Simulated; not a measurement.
# C3H9FSi: one molecule under many settings

How do the results and run time of C3H9FSi respond when the settings are drawn wide?

The runs use an electronic-structure code, Gaussian basis; the settings change from run to run.

## Step 1: The molecule

The geometry comes from an earlier relaxation with PBE0-D4 in a triple-zeta def2 set; it is a stationary point, not always the lowest conformer.

SMILES `CC[SiH](C)F`, 14 atoms, charge 0, spin multiplicity 1.

Atoms are counted from 1 here; the program's logs count them from 0.

Bond lengths: C1–C2 1.527 Å, C1–H6 1.093 Å, C1–H7 1.093 Å, C1–H8 1.093 Å, C2–Si3 1.864 Å, C2–H9 1.096 Å, C2–H10 1.097 Å, Si3–C4 1.858 Å, Si3–F5 1.610 Å, Si3–H11 1.489 Å, C4–H12 1.093 Å, C4–H13 1.094 Å, C4–H14 1.092 Å. Angles: C2–C1–H6 111.6°, C2–C1–H7 111.6°, C2–C1–H8 111.3°, H6–C1–H7 107.3°, H6–C1–H8 107.5°, H7–C1–H8 107.4°, C1–C2–Si3 114.4°, C1–C2–H9 110.4°, C1–C2–H10 110.6°, Si3–C2–H9 107.7°, Si3–C2–H10 107.7°, H9–C2–H10 105.7°, C2–Si3–C4 113.1°, C2–Si3–F5 108.0°, C2–Si3–H11 110.3°, C4–Si3–F5 107.9°, C4–Si3–H11 110.6°, F5–Si3–H11 106.6° and more.

Geometry (Å):

```xyz
14

C    -1.1625   -0.7134    1.2071
C     0.1035    0.1407    1.2238
Si    1.0957    0.0790   -0.3525
C     0.1290    0.6158   -1.8455
F     1.5620   -1.4442   -0.5878
H    -1.6940   -0.6621    2.1605
H    -1.8577   -0.3868    0.4294
H    -0.9294   -1.7637    1.0166
H     0.7617   -0.1690    2.0434
H    -0.1425    1.1912    1.4220
H     2.3374    0.8881   -0.2138
H    -0.7585   -0.0056   -1.9877
H    -0.1971    1.6542   -1.7381
H     0.7394    0.5465   -2.7488
```

## Step 2: rPW86-PBE/def2-TZVPD

Options: charge -1, multiplicity 2, density fitting with def2-universal-jkfit, D4 dispersion, relativity set to none.

Contents of in.yaml:

```yaml
crystal:
  periodic: [false, false, false]
  atoms:
    - {symbol: C, position_ang: [-1.162528, -0.713398, 1.207099]}
    - {symbol: C, position_ang: [0.103526, 0.140661, 1.223798]}
    - {symbol: Si, position_ang: [1.095701, 0.078961, -0.352533]}
    - {symbol: C, position_ang: [0.128983, 0.615811, -1.845522]}
    - {symbol: F, position_ang: [1.561993, -1.444168, -0.587794]}
    - {symbol: H, position_ang: [-1.693986, -0.662078, 2.160453]}
    - {symbol: H, position_ang: [-1.857741, -0.386777, 0.429441]}
    - {symbol: H, position_ang: [-0.929436, -1.763701, 1.016601]}
    - {symbol: H, position_ang: [0.761719, -0.168969, 2.043442]}
    - {symbol: H, position_ang: [-0.142531, 1.191229, 1.422026]}
    - {symbol: H, position_ang: [2.337401, 0.888081, -0.213799]}
    - {symbol: H, position_ang: [-0.758543, -0.005610, -1.987722]}
    - {symbol: H, position_ang: [-0.197054, 1.654181, -1.738114]}
    - {symbol: H, position_ang: [0.739395, 0.546478, -2.748778]}
basis:
  gaussian: {orbitals: def2-TZVPD, fitting: {mean_field: def2-universal-jkfit}}
total_charge: -1
magnetization: {spin_polarized: true, initial_magnetization: 1}
hamiltonian: {xc: {name: rPW86-PBE}, dispersion: d4, pseudopotentials: {relativity: none}}
output: {forces: true}
```

Started as:

```console
$ dft run in.yaml --threads 4 --pin off --events-out ev --progress --plain --max-ram 10444MiB
```

The program printed:

```text
Functional definition: rPW86-PBE
  name "rPW86-PBE"
  cite "Murray, Lee & Langreth, J. Chem. Theory Comput. 5, 2754 (2009) doi:10.1021/ct900365q"
  cite "Perdew, Burke & Ernzerhof, Phys. Rev. Lett. 77, 3865 (1996) doi:10.1103/PhysRevLett.77.3865"
  parent pbe
  exchange = rpw86_x
  correlation = pbe_c
592 factors; integrals over basis functions are off by at most 1.6e0 eV
mean field evaluation 1: about -13861.8984 eV, gradient 5.6e1 eV
mean field evaluation 2: about -13827.9277 eV, gradient 9.3e1 eV
mean field evaluation 4: about -13876.2522 eV, gradient 1.1e1 eV
mean field evaluation 8: about -13876.8235 eV, gradient 1.8e-1 eV
mean field evaluation 16: about -13876.8265 eV, gradient 7.5e-4 eV
mean field evaluation 32: about -13876.4439 eV, gradient 3.4e0 eV
mean field -13876.82646918 eV, -509.9639666915 hartree, gradient 2.0e-5 eV, S^2 0.750426; 8 other end points of the search recorded, 0 dependent functions left out
the calculation of the forces begins
reference -13876.82660183 eV, -509.9639715663 hartree; 26, 25 occupied and 249, 250 virtual orbitals, 592 factors
Total energy: -13877.18684332 eV, -509.9772101969 hartree
Atom 0 at    -1.162528    -0.713398     1.207099 Å, force    -0.086781    -0.049016    -0.009513 eV/Å
Atom 1 at     0.103526     0.140661     1.223798 Å, force     0.288810     0.039522    -0.127409 eV/Å
Atom 2 at     1.095701     0.078961    -0.352533 Å, force    -0.464467     0.595664     0.012647 eV/Å
Atom 3 at     0.128983     0.615811    -1.845522 Å, force     0.016120     0.000720    -0.039394 eV/Å
Atom 4 at     1.561993    -1.444168    -0.587794 Å, force     0.508208    -1.000887    -0.107382 eV/Å
Atom 5 at    -1.693986    -0.662078     2.160453 Å, force    -0.215259     0.021022     0.360740 eV/Å
Atom 6 at    -1.857741    -0.386777     0.429441 Å, force    -0.140464     0.065833    -0.146554 eV/Å
Atom 7 at    -0.929436    -1.763701     1.016601 Å, force     0.039618    -0.197388    -0.052674 eV/Å
Atom 8 at     0.761719    -0.168969     2.043442 Å, force     0.137391    -0.108133     0.232010 eV/Å
Atom 9 at    -0.142531     1.191229     1.422026 Å, force    -0.129122     0.286269     0.043292 eV/Å
Atom 10 at     2.337401     0.888081    -0.213799 Å, force     0.148072     0.098798     0.072399 eV/Å
Atom 11 at    -0.758543    -0.005610    -1.987722 Å, force    -0.144228    -0.079468     0.008624 eV/Å
Atom 12 at    -0.197054     1.654181    -1.738114 Å, force    -0.175843     0.356190     0.045100 eV/Å
Atom 13 at     0.739395     0.546478    -2.748778 Å, force     0.217944    -0.029126    -0.291886 eV/Å
Dipole moment:     0.433336     0.107505     0.228172 e Å
```

Wall time 9.5 s (4 threads of AMD EPYC 9R45, shared host); peak memory 0.83 GiB.

Largest force 1.128 eV/Å, ⟨S²⟩ 0.750.

## Step 3: BLYP/pcseg-2

Set apart from the defaults: density fitting with cc-pVTZ-jkfit, D3(BJ) dispersion.

in.yaml: that of step 2 with these lines changed.

```diff
@@ -18,6 +18,3 @@
 basis:
-  gaussian: {orbitals: def2-TZVPD, fitting: {mean_field: def2-universal-jkfit}}
-total_charge: -1
-magnetization: {spin_polarized: true, initial_magnetization: 1}
-hamiltonian: {xc: {name: rPW86-PBE}, dispersion: d4, pseudopotentials: {relativity: none}}
-output: {forces: true}
+  gaussian: {orbitals: pcseg-2, fitting: {mean_field: cc-pVTZ-jkfit}}
+hamiltonian: {xc: {name: BLYP}, dispersion: d3bj}
```

Same command.

The program printed:

```text
Functional definition: BLYP
  name "BLYP"
  cite "Becke, Phys. Rev. A 38, 3098 (1988) doi:10.1103/PhysRevA.38.3098"
  cite "Lee, Yang & Parr, Phys. Rev. B 37, 785 (1988) doi:10.1103/PhysRevB.37.785"
  parameter beta = 0.0042
  parameter a = 0.04918
  parameter b = 0.132
  parameter c = 0.2533
  parameter d = 0.349
  exchange = b88_x(beta = beta)
  correlation = lyp_c(a = a, b = b, c = c, d = d)
707 factors; integrals over basis functions are off by at most 8.1e-1 eV
mean field evaluation 1: about -13832.2776 eV, gradient 1.0e2 eV
mean field evaluation 2: about -13787.9479 eV, gradient 1.6e2 eV
mean field evaluation 4: about -13855.1014 eV, gradient 1.3e1 eV
mean field evaluation 8: about -13855.4549 eV, gradient 8.9e-2 eV
mean field evaluation 16: about -13855.4564 eV, gradient 4.7e-5 eV
mean field -13855.45643742 eV, -509.1786325094 hartree, gradient 4.7e-5 eV, S^2 0.000000; 0 other end points of the search recorded, 0 dependent functions left out
reference -13855.45686934 eV, -509.1786483822 hartree; 25, 25 occupied and 255, 255 virtual orbitals, 707 factors
Total energy: -13856.05970914 eV, -509.2008023362 hartree
```

Run time: 0.75 s. Hardware: 4 threads of AMD EPYC 9R45, shared host; peak memory 0.45 GiB.

## Step 4: PBE/def2-TZVPD

Set apart from the defaults: multiplicity 3, a grid of angular degree 11, relativity set to none.

in.yaml: that of step 3 with these lines changed.

```diff
@@ -18,3 +18,4 @@
 basis:
-  gaussian: {orbitals: pcseg-2, fitting: {mean_field: cc-pVTZ-jkfit}}
-hamiltonian: {xc: {name: BLYP}, dispersion: d3bj}
+  gaussian: {orbitals: def2-TZVPD, final_grid: {core_spheres: 5, valence_spheres: 4, degree: 11}}
+magnetization: {spin_polarized: true, initial_magnetization: 2}
+hamiltonian: {xc: {name: PBE}, pseudopotentials: {relativity: none}}
```

Same command.

The program printed:

```text
Functional definition: PBE
  name "PBE"
  cite "Perdew, Burke & Ernzerhof, Phys. Rev. Lett. 77, 3865 (1996) doi:10.1103/PhysRevLett.77.3865"
  parent pbe
  parameter kappa = 0.804
  parameter beta = 0.06672455060314922
  exchange = pbe_x(kappa = kappa, mu = beta*pi^2/3)
  correlation = pbe_c(beta = beta)
1453 factors; their error is unknown
mean field evaluation 1: about -13815.5028 eV, gradient 7.0e1 eV
mean field evaluation 2: about -13716.4435 eV, gradient 1.3e2 eV
mean field evaluation 4: about -13831.7413 eV, gradient 3.2e1 eV
mean field evaluation 8: about -13839.0657 eV, gradient 5.0e0 eV
mean field evaluation 16: about -13839.2407 eV, gradient 3.9e-1 eV
mean field evaluation 32: about -13839.2413 eV, gradient 7.9e-5 eV
mean field evaluation 64: about -13838.9979 eV, gradient 3.5e0 eV
mean field evaluation 96: about -13837.0795 eV, gradient 2.8e0 eV
mean field -13839.24128050 eV, -508.5827364838 hartree, gradient 1.6e-5 eV, S^2 2.001780; 10 other end points of the search recorded, 0 dependent functions left out
reference -13839.24134651 eV, -508.5827389095 hartree; 26, 24 occupied and 249, 251 virtual orbitals, 1453 factors
Total energy: -13839.24134651 eV, -508.5827389095 hartree
```

It took 7.5 s on 4 threads of AMD EPYC 9R45, shared host; peak memory 1.2 GiB.

⟨S²⟩ 2.002.

## Step 5: MP2/aug-cc-pVDZ

Options: charge +1, multiplicity 2, restricted open-shell orbitals.

in.yaml: that of step 4 with these lines changed.

```diff
@@ -18,4 +18,7 @@
 basis:
-  gaussian: {orbitals: def2-TZVPD, final_grid: {core_spheres: 5, valence_spheres: 4, degree: 11}}
-magnetization: {spin_polarized: true, initial_magnetization: 2}
-hamiltonian: {xc: {name: PBE}, pseudopotentials: {relativity: none}}
+  gaussian: {orbitals: aug-cc-pVDZ}
+total_charge: 1
+magnetization: {spin_polarized: false, initial_magnetization: 1}
+hamiltonian: {xc: {name: HF}}
+correlation: {method: mp2}
+output: {forces: true}
```

Same command.

The program printed:

```text
Functional definition: HF
  name "HF"
  cite "Fock, Z. Phys. 61, 126 (1930) doi:10.1007/BF01340294"
  parent pbe
  exchange = exact_x
  correlation = 0
1956 factors; integrals over basis functions are off by at most 1.0e-3 eV
mean field evaluation 1: about -13785.9074 eV, gradient 5.8e1 eV
mean field evaluation 2: about -13785.9080 eV, gradient 5.8e1 eV
mean field evaluation 4: about -13794.2869 eV, gradient 5.2e0 eV
mean field evaluation 8: about -13794.6921 eV, gradient 6.4e-1 eV
mean field evaluation 16: about -13793.9621 eV, gradient 4.4e0 eV
mean field evaluation 32: about -13794.2342 eV, gradient 7.8e0 eV
mean field -13794.69843597 eV, -506.9458171395 hartree, gradient 2.1e-6 eV, S^2 0.750000; 5 other end points of the search recorded, 0 dependent functions left out
mean field evaluation 64: about -13794.7367 eV, gradient 2.1e0 eV
9 core orbitals not correlated: weight in the atoms' cores, before any rotation towards them, 1.000 or more for the frozen orbitals, at most 0.000 for the correlated occupied ones
reference -13794.69843597 eV, -506.9458171395 hartree; 16, 15 occupied and 175, 176 virtual orbitals, 1956 factors
second order -20.13462300 eV of doubles, -0.06489876 eV of singles
the calculation of the forces begins
Total energy: -13814.89795773 eV, -507.6881358725 hartree
Atom 0 at    -1.162528    -0.713398     1.207099 Å, force     1.168544    -0.173279    -2.247632 eV/Å
Atom 1 at     0.103526     0.140661     1.223798 Å, force    -3.961107    -0.091487     4.582867 eV/Å
Atom 2 at     1.095701     0.078961    -0.352533 Å, force     2.838429     0.318045    -3.803040 eV/Å
Atom 3 at     0.128983     0.615811    -1.845522 Å, force    -1.348423     0.215720     0.476438 eV/Å
Atom 4 at     1.561993    -1.444168    -0.587794 Å, force    -0.092434    -0.661105     0.429449 eV/Å
Atom 5 at    -1.693986    -0.662078     2.160453 Å, force     0.052010     0.403735     0.917997 eV/Å
Atom 6 at    -1.857741    -0.386777     0.429441 Å, force    -0.325243     0.193845    -0.036632 eV/Å
Atom 7 at    -0.929436    -1.763701     1.016601 Å, force     0.021178    -0.357749     0.176410 eV/Å
Atom 8 at     0.761719    -0.168969     2.043442 Å, force     1.157166    -0.433872    -0.400225 eV/Å
Atom 9 at    -0.142531     1.191229     1.422026 Å, force     0.243829     0.635582    -0.798244 eV/Å
Atom 10 at     2.337401     0.888081    -0.213799 Å, force    -0.101975     0.060881     0.745117 eV/Å
Atom 11 at    -0.758543    -0.005610    -1.987722 Å, force    -0.253323    -0.160830    -0.107012 eV/Å
Atom 12 at    -0.197054     1.654181    -1.738114 Å, force    -0.095114     0.304529     0.100482 eV/Å
Atom 13 at     0.739395     0.546478    -2.748778 Å, force     0.696464    -0.254017    -0.035974 eV/Å
Dipole moment:    -0.475723     0.528712     0.494646 e Å
```

It took 11 s on 4 threads of AMD EPYC 9R45, shared host; peak memory 1 GiB.

Largest force 6.058 eV/Å.

## Step 6: CAM-B3LYP/def2-mTZVP

Options: multiplicity 3, atoms shaken by 0.08 Å, D3(BJ) dispersion.

Contents of in.yaml:

```yaml
crystal:
  periodic: [false, false, false]
  atoms:
    - {symbol: C, position_ang: [-1.339117, -0.754168, 1.194017]}
    - {symbol: C, position_ang: [0.133241, 0.026878, 1.174424]}
    - {symbol: Si, position_ang: [1.081431, -0.128166, -0.442325]}
    - {symbol: C, position_ang: [0.020918, 0.683700, -1.749316]}
    - {symbol: F, position_ang: [1.569584, -1.444448, -0.634571]}
    - {symbol: H, position_ang: [-1.728408, -0.695596, 2.254897]}
    - {symbol: H, position_ang: [-1.761734, -0.391528, 0.390309]}
    - {symbol: H, position_ang: [-0.845617, -1.827978, 1.061139]}
    - {symbol: H, position_ang: [0.812504, 0.010521, 2.010585]}
    - {symbol: H, position_ang: [0.005078, 1.104036, 1.461223]}
    - {symbol: H, position_ang: [2.240773, 0.902510, -0.201754]}
    - {symbol: H, position_ang: [-0.801819, 0.018018, -2.125231]}
    - {symbol: H, position_ang: [-0.116337, 1.702245, -1.755571]}
    - {symbol: H, position_ang: [0.755081, 0.441017, -2.789002]}
basis:
  gaussian: {orbitals: def2-mTZVP}
magnetization: {spin_polarized: true, initial_magnetization: 2}
hamiltonian: {xc: {name: CAM-B3LYP}, dispersion: d3bj}
```

Same command.

The program printed:

```text
Functional definition: CAM-B3LYP
  name "CAM-B3LYP"
  cite "Yanai, Tew & Handy, Chem. Phys. Lett. 393, 51 (2004) doi:10.1016/j.cplett.2004.06.011"
  cite "Iikura, Tsuneda, Yanai & Hirao, J. Chem. Phys. 115, 3540 (2001) doi:10.1063/1.1383587"
  cite "Becke, Phys. Rev. A 38, 3098 (1988) doi:10.1103/PhysRevA.38.3098"
  cite "Lee, Yang & Parr, Phys. Rev. B 37, 785 (1988) doi:10.1103/PhysRevB.37.785"
  cite "Vosko, Wilk & Nusair, Can. J. Phys. 58, 1200 (1980) doi:10.1139/p80-159"
  parameter alpha = 0.19
  parameter beta = 0.46
  parameter omega = 0.33/bohr
  parameter ac = 0.81
  # Exact exchange under (alpha + beta erf(omega r))/r, Becke's under what is left of 1/r.
  exchange = (1 - alpha - beta)*b88_x + beta*b88_x_sr(omega) + alpha*exact_x + beta*exact_x_lr(omega)
  correlation = (1 - ac)*vwn5_c + ac*lyp_c
1314 factors; their error is unknown
378 factors; integrals over basis functions are off by at most 1.2e-5 eV
mean field evaluation 1: about -13830.1145 eV, gradient 5.3e1 eV
mean field evaluation 2: about -13820.3238 eV, gradient 6.6e1 eV
mean field evaluation 4: about -13843.0767 eV, gradient 7.0e0 eV
mean field evaluation 8: about -13843.5415 eV, gradient 6.0e-1 eV
mean field evaluation 16: about -13843.6227 eV, gradient 5.2e-2 eV
mean field evaluation 32: about -13843.6231 eV, gradient 6.2e-5 eV
mean field -13843.62311793 eV, -508.7437660392 hartree, gradient 1.2e-5 eV, S^2 2.004780; 6 other end points of the search recorded, 0 dependent functions left out
reference -13843.62326845 eV, -508.7437715708 hartree; 26, 24 occupied and 99, 101 virtual orbitals, 1314 factors
Total energy: -13843.84849045 eV, -508.7520483265 hartree
```

Run time: 2.3 s. Hardware: 4 threads of AMD EPYC 9R45, shared host; peak memory 0.55 GiB.

⟨S²⟩ 2.005.

## Step 7: PBE-QIDH/cc-pVTZ

Options: charge -1, multiplicity 2, density fitting with cc-pVTZ-jkfit.

Contents of in.yaml:

```yaml
crystal:
  periodic: [false, false, false]
  atoms:
    - {symbol: C, position_ang: [-1.162528, -0.713398, 1.207099]}
    - {symbol: C, position_ang: [0.103526, 0.140661, 1.223798]}
    - {symbol: Si, position_ang: [1.095701, 0.078961, -0.352533]}
    - {symbol: C, position_ang: [0.128983, 0.615811, -1.845522]}
    - {symbol: F, position_ang: [1.561993, -1.444168, -0.587794]}
    - {symbol: H, position_ang: [-1.693986, -0.662078, 2.160453]}
    - {symbol: H, position_ang: [-1.857741, -0.386777, 0.429441]}
    - {symbol: H, position_ang: [-0.929436, -1.763701, 1.016601]}
    - {symbol: H, position_ang: [0.761719, -0.168969, 2.043442]}
    - {symbol: H, position_ang: [-0.142531, 1.191229, 1.422026]}
    - {symbol: H, position_ang: [2.337401, 0.888081, -0.213799]}
    - {symbol: H, position_ang: [-0.758543, -0.005610, -1.987722]}
    - {symbol: H, position_ang: [-0.197054, 1.654181, -1.738114]}
    - {symbol: H, position_ang: [0.739395, 0.546478, -2.748778]}
basis:
  gaussian: {orbitals: cc-pVTZ, fitting: {mean_field: cc-pVTZ-jkfit}}
total_charge: -1
magnetization: {spin_polarized: true, initial_magnetization: 1}
hamiltonian: {xc: {name: PBE-QIDH}}
output: {forces: true}
```

The command is unchanged.

The program printed:

```text
Functional definition: PBE-QIDH
  name "PBE-QIDH"
  cite "Brémond, Sancho-García, Pérez-Jiménez & Adamo, J. Chem. Phys. 141, 031101 (2014) doi:10.1063/1.4890314"
  cite "Perdew, Burke & Ernzerhof, Phys. Rev. Lett. 77, 3865 (1996) doi:10.1103/PhysRevLett.77.3865"
  parameter a = 3^(-1/3)
  parameter c = 1/3
  exchange = (1 - a)*pbe_x + a*exact_x
  correlation = (1 - c)*pbe_c + c*(mp2_os + mp2_ss)
707 factors; integrals over basis functions are off by at most 8.4e-1 eV
mean field evaluation 1: about -13829.0600 eV, gradient 2.5e1 eV
mean field evaluation 2: about -13829.0606 eV, gradient 2.5e1 eV
mean field evaluation 4: about -13832.3464 eV, gradient 2.2e0 eV
mean field evaluation 8: about -13832.3910 eV, gradient 1.3e-1 eV
mean field evaluation 16: about -13832.3928 eV, gradient 2.4e-3 eV
mean field evaluation 32: about -13832.0310 eV, gradient 3.4e0 eV
mean field -13832.39278743 eV, -508.3310590053 hartree, gradient 6.0e-6 eV, S^2 0.751286; 6 other end points of the search recorded, 0 dependent functions left out
9 core orbitals not correlated: weight in the atoms' cores, before any rotation towards them, 1.000 or more for the frozen orbitals, at most 0.000 for the correlated occupied ones
reference -13832.39280446 eV, -508.3310596312 hartree; 17, 16 occupied and 254, 255 virtual orbitals, 707 factors
second order -28.67294206 eV of doubles, -0.00000000 eV of singles
the calculation of the forces begins
Total energy: -13841.95045181 eV, -508.6822966930 hartree
Atom 0 at    -1.162528    -0.713398     1.207099 Å, force     0.098455    -0.094218    -0.010937 eV/Å
Atom 1 at     0.103526     0.140661     1.223798 Å, force     0.399651    -0.065704    -0.239711 eV/Å
Atom 2 at     1.095701     0.078961    -0.352533 Å, force    -1.096168    -0.001729     0.065215 eV/Å
Atom 3 at     0.128983     0.615811    -1.845522 Å, force     0.199375    -0.006325    -0.128080 eV/Å
Atom 4 at     1.561993    -1.444168    -0.587794 Å, force     0.520380    -0.333250    -0.036589 eV/Å
Atom 5 at    -1.693986    -0.662078     2.160453 Å, force    -0.080291     0.095250     0.373175 eV/Å
Atom 6 at    -1.857741    -0.386777     0.429441 Å, force     0.015313     0.052611    -0.052282 eV/Å
Atom 7 at    -0.929436    -1.763701     1.016601 Å, force    -0.019782     0.055755    -0.041611 eV/Å
Atom 8 at     0.761719    -0.168969     2.043442 Å, force    -0.043291    -0.116159     0.162668 eV/Å
Atom 9 at    -0.142531     1.191229     1.422026 Å, force    -0.177892     0.144403    -0.049012 eV/Å
Atom 10 at     2.337401     0.888081    -0.213799 Å, force     0.093283    -0.006284     0.037069 eV/Å
Atom 11 at    -0.758543    -0.005610    -1.987722 Å, force     0.042984     0.080970     0.117380 eV/Å
Atom 12 at    -0.197054     1.654181    -1.738114 Å, force    -0.179691     0.180849     0.105428 eV/Å
Atom 13 at     0.739395     0.546478    -2.748778 Å, force     0.227673     0.013831    -0.302714 eV/Å
Dipole moment:     0.663643    -0.084523     0.007943 e Å
```

Run time: 12 s. Hardware: 4 threads of AMD EPYC 9R45, shared host; peak memory 1.2 GiB.

Largest force 1.098 eV/Å, ⟨S²⟩ 0.751.

## Step 8: wB97X-V/def2-mTZVPP

Set apart from the defaults: charge +1, multiplicity 2, high accuracy, the search for lower states set to off.

in.yaml: that of step 7 with these lines changed.

```diff
@@ -18,6 +18,7 @@
 basis:
-  gaussian: {orbitals: cc-pVTZ, fitting: {mean_field: cc-pVTZ-jkfit}}
-total_charge: -1
+  gaussian: {orbitals: def2-mTZVPP}
+total_charge: 1
 magnetization: {spin_polarized: true, initial_magnetization: 1}
-hamiltonian: {xc: {name: PBE-QIDH}}
-output: {forces: true}
+hamiltonian: {xc: {name: wB97X-V}}
+accuracy: high
+scf: {lower_state_search: off}
```

Same command.

The program printed:

```text
Functional definition: wB97X-V
  name "wB97X-V"
  cite "Mardirossian & Head-Gordon, Phys. Chem. Chem. Phys. 16, 9904 (2014) doi:10.1039/C3CP54374A"
  cite "Becke, J. Chem. Phys. 107, 8554 (1997) doi:10.1063/1.475007"
  cite "Vydrov & Van Voorhis, J. Chem. Phys. 133, 244103 (2010) doi:10.1063/1.3521275"
  parameter omega = 0.3/bohr
  parameter cx = 0.167
  parameter cx1 = 0.603
  parameter cx2 = 1.194
  parameter css0 = 0.556
  parameter css1 = -0.257
  parameter cos0 = 1.219
  parameter cos1 = -1.850
  parameter b = 6.0
  parameter c = 0.01
  exchange = spin_sum(e_x_unif_sr(omega)*poly(b97_u_x, 1 - cx, cx1, cx2)) + cx*exact_x_sr(omega) + exact_x_lr(omega)
  correlation = spin_sum(e_c_pw_same_spin*poly(b97_u_same, css0, css1))
      + integral(e_c_pw_opposite_spin*poly(b97_u_opposite, cos0, cos1)) + vv10(b, c)
these checks for a lower state are left out or cut short: stability, starts, cluster_reference, orbital_swaps, neighbouring_geometries, increment
3434 factors; integrals over basis functions are off by at most 1.6e-8 eV
497 factors; integrals over basis functions are off by at most 1.9e-9 eV
mean field evaluation 1: about -13833.0064 eV, gradient 5.2e1 eV
mean field evaluation 2: about -13833.6174 eV, gradient 5.5e1 eV
mean field evaluation 4: about -13843.0160 eV, gradient 2.0e0 eV
mean field evaluation 8: about -13843.3152 eV, gradient 7.8e-1 eV
mean field evaluation 16: about -13843.5267 eV, gradient 4.6e-1 eV
mean field -13843.53574364 eV, -508.7405550932 hartree, gradient 1.9e-8 eV, S^2 0.755009; 0 other end points of the search recorded, 0 dependent functions left out
reference -13843.53574344 eV, -508.7405550860 hartree; 25, 24 occupied and 128, 129 virtual orbitals, 3434 factors
Total energy: -13843.53574344 eV, -508.7405550860 hartree
Checks for a lower state left out: stability, starts, cluster_reference, orbital_swaps, neighbouring_geometries, increment
```

It took 11 s on 4 threads of AMD EPYC 9R45, shared host; peak memory 1.1 GiB.

⟨S²⟩ 0.755.

(Part 1 of 2 ends here.)
